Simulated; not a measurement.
Runs of the program on SnSeS. The structure is trigonal, space group P3m1 (No. 156). The conventional cell has a = 3.760 Å, b = 3.760 Å, c = 6.364 Å, α = 90.00°, β = 90.00°, γ = 120.00°. Around Sn (site symmetry 3m) lie 3 S at 2.61 Å and 3 Se at 2.69 Å. Se (site symmetry 3m) is surrounded by 3 Sn at 2.69 Å. S (site symmetry 3m) is surrounded by 3 Sn at 2.61 Å. The cell comes from a database or a generator and needn't be the stable form of this composition.

```csv
task,potentials or basis,k mesh,cutoff (eV),smearing,basis error allowed,mesh quality,gap on the mesh (eV),pressure (GPa),largest force (eV/Å)
elastic constants,"all-electron LAPW, scalar-relativistic",6 × 6 × 3,256,fermi-dirac 0.05 eV,0.002 eV/atom,not flagged,(a),-0.8,-
single point,"all-electron LAPW, scalar-relativistic",5 × 5 × 2,236,fermi-dirac 0.03 eV,0.002 eV/atom,coarse,1.11,-0.6,(b)
dielectric tensor,all-electron PAW datasets made for the crystal,8 × 8 × 4,270,fixed,-,not flagged,0.93,-,-
phonons,"all-electron LAPW, scalar-relativistic",8 × 8 × 4,256,fermi-dirac 0.05 eV,0.002 eV/atom,not flagged,0.93,-,0.05
```

Alike in all rows: level PBEsol; no spin polarisation; cell as given.

Q: Fill in the values left out.

A: (a) 0.91; (b) 0.04.

Caveats: some runs use coarse meshes; spin-orbit coupling is left out, which moves the levels of the heavy elements; this functional lacks dispersion, which binds the layers, so the pressure and a relaxed spacing across them are unreliable; an odd mesh through Γ misses points on the zone boundary, where band edges often lie (some runs).

A k mesh can miss the band edges, and the runs leave out spin-orbit coupling on Se, Sn.

The runs don't all hold the same shells in valence.

Run times: 4 timed runs behind this took 6.1 s to 7 min of wall time each, on 2 threads of Arm Neoverse V1. For example: PBEsol single point (3 atoms), 6.1 s; PBEsol phonon run, 3.7 min; PBEsol elastic-constant run (3 atoms), 7 min. Launch command: `dft run input.yaml --threads 2 --pin off --max-ram 8192MiB --backend cpu --events-out ev --progress --plain --runs-dir out`. The times give a sense of scale, and aren't a controlled comparison. The hosts were shared, and the program was a development build.
